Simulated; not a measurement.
# Ba2MnMoO6: one candidate structure, part 2 of 2

Where does Ba2MnMoO6 go from the start given, structure reported for this formula (Fm-3m, No. 225)?

DFT PBE, scalar-relativistic, plane waves, PAW. Earlier steps stand in the parts before.

## (4) The relaxation

The input, input.yaml:

```yaml
crystal:
  lattice:
    - [0.0, 4.0985553942, 4.0985553942]
    - [4.0985553942, 0.0, 4.0985553942]
    - [4.0985553942, 4.0985553942, 0.0]
  atoms:
    - { symbol: Ba, position: [0.25, 0.25, 0.25] }
    - { symbol: Ba, position: [0.75, 0.75, 0.75] }
    - { symbol: Mn, position: [0.0, 0.0, 0.0], spin: 4.26 }
    - { symbol: Mo, position: [0.5, 0.5, 0.5] }
    - { symbol: O, position: [0.7378293092, 0.2621706908, 0.2621706908] }
    - { symbol: O, position: [0.2621706908, 0.7378293092, 0.2621706908] }
    - { symbol: O, position: [0.2621706908, 0.7378293092, 0.7378293092] }
    - { symbol: O, position: [0.7378293092, 0.2621706908, 0.7378293092] }
    - { symbol: O, position: [0.2621706908, 0.2621706908, 0.7378293092] }
    - { symbol: O, position: [0.7378293092, 0.7378293092, 0.2621706908] }
basis:
  ecutwfc: 420
kpoints:
  mp_grid: { grid: [8, 8, 8] }
hamiltonian:
  xc: pbe
scf:
  occupations: { method: gaussian, width: 0.1 }
output:
  forces: true
  stress: true
  eigenvalues: true
  populations: true
magnetization:
  spin_polarized: true
relax:
  adjacent_minimum: "off"
  f_tol: 0.01
  max_steps: 80
  cell: { stress_tol: 0.05 }
```

On the command line:

```console
> dft run input.yaml --threads 1 --pin off --max-ram 2560MiB --backend cpu --events-out ev --progress --plain --runs-dir out
```

The log of the run, shortened:

```text
Warning: RAYON_NUM_THREADS=1 ignored (pool sized by the plan → 1); use --threads N
[...]
Pseudopotentials: kind: paw
Pseudopotential: Ba, paw, valence charge 10, recommended cutoff 420 eV (normal), Ba.paw
Pseudopotential: Mn, paw, valence charge 15, recommended cutoff 420 eV (normal), Mn.paw
Pseudopotential: Mo, paw, valence charge 14, recommended cutoff 420 eV (normal), Mo.paw
Pseudopotential: O, paw, valence charge 6, recommended cutoff 420 eV (normal), O.paw
Functional definition: PBE
[...]
Crystal: 10 atoms, lattice volume = 137.696 Å³
Basis set: ecut = 420 eV, 2733 PW (Γ), exchange–correlation on 80×80×80 points (8 copies of the dense FFT grid, shifted against one another)
Bands: 55, of which v1, the nominal top of the filled ones, is band 43 counted from 1 (42 counted from 0)
Symmetry: 48 space group operations
Space group: Fm-3m (ITA 225), of the structure as read, at distance tolerance 5.2e-5 Å
[...]
    - { symbol: Mo, position: [0.49999999999999994, 0.49999999999999994, 0.49999999999999994] }
    - { symbol: O, position: [0.7378293091999999, 0.26217069079999994, 0.26217069079999994] }
    - { symbol: O, position: [0.26217069079999994, 0.7378293091999999, 0.26217069079999994] }
    - { symbol: O, position: [0.2621706908, 0.7378293091999999, 0.7378293091999999] }
    - { symbol: O, position: [0.7378293091999999, 0.2621706908, 0.7378293091999999] }
    - { symbol: O, position: [0.26217069079999994, 0.26217069079999994, 0.7378293091999999] }
    - { symbol: O, position: [0.7378293091999999, 0.7378293091999999, 0.2621706908] }
--- Löwdin populations: 10 sites ---
  site symbol       q [e]    m [muB]
     0     Ba      8.2318    -0.0029
     1     Ba      8.2318    -0.0029
     2     Mn     13.7580     4.2917
     3     Mo     12.5651     0.0150
     4      O      6.9022     0.0504
     5      O      6.9022     0.0504
     6      O      6.9022     0.0504
     7      O      6.9022     0.0504
     8      O      6.9022     0.0504
     9      O      6.9022     0.0504
  spilling = 0.009411 (of n_electrons = 85.000000)
```

Wall time 94 s (1 thread of Arm Neoverse V1, shared host); peak memory 0.68 GiB.

Relaxation path:

```csv
step,E - E(step 1) (eV/cell),largest force component (eV/Å),pressure (GPa),volume (Å³)
1,0.0000,0.0077,0.04,137.70
2,0.0000,0.0077,0.04,137.70
```

Step 1 is the start. Step 2 repeats the geometry before it on a plane-wave basis chosen anew for that cell, so its energy need not be comparable with the rows above.

Lengths and angles in the start's conventional setting:

|  | before | after | change |
| --- | --- | --- | --- |
| a (Å) | 8.197 | 8.197 | 0.0 % |
| b (Å) | 8.197 | 8.197 | 0.0 % |
| c (Å) | 8.197 | 8.197 | 0.0 % |
| volume (Å³/atom) | 13.77 | 13.77 | 0.0 % |
| shortest distance (Å) | 1.950 | 1.950 | 0.0 % |
| space group (0.01 Å) | Fm-3m | Fm-3m | same |

Forces and stress were held to the start's 48 operations: a distortion of lower symmetry was not tested.

Site by site:

```tsv
atom	moment in the atom's sphere (μB)	Löwdin electrons
Ba1	0.00	8.23
Ba2	0.00	8.23
Mn3	3.88	13.76
Mo4	0.01	12.57
O5	0.04	6.90
O6	0.04	6.90
O7	0.04	6.90
O8	0.04	6.90
O9	0.04	6.90
O10	0.04	6.90
```

The Löwdin counts miss 0.80 of the 85 electrons, which the atomic orbitals do not span, so they are no charges.

## (5) Results

What follows sums up all 2 parts. Changes of volume or cell count from the first structure of part 1.

Formation energies count from the elements, computed with the same settings in runs not shown here.

```
                          quantity                                                                      value
               cell (conventional)  a = 8.197 Å, b = 8.197 Å, c = 8.197 Å, α = 90.00°, β = 90.00°, γ = 90.00°
                       space group                                                            Fm-3m (No. 225)
                            volume                                                              13.77 Å³/atom
                   gap on the mesh                                                               none (metal)
formation energy from the elements                                                             -2.350 eV/atom
                    largest moment                                                                    3.88 μB
```

**Reading.** The space group stayed Fm-3m, and from the first guess the volume went from 13.69 to 13.77 Å³/atom. With -2.35 eV/atom it lies under the elements, which doesn't yet make it stable against other compounds of them. With one magnetic atom in the cell only ferromagnetic order fits, and no U was applied, so an antiferromagnetic state was not tested. Without a U such compounds often come out metallic though many are antiferromagnetic insulators.
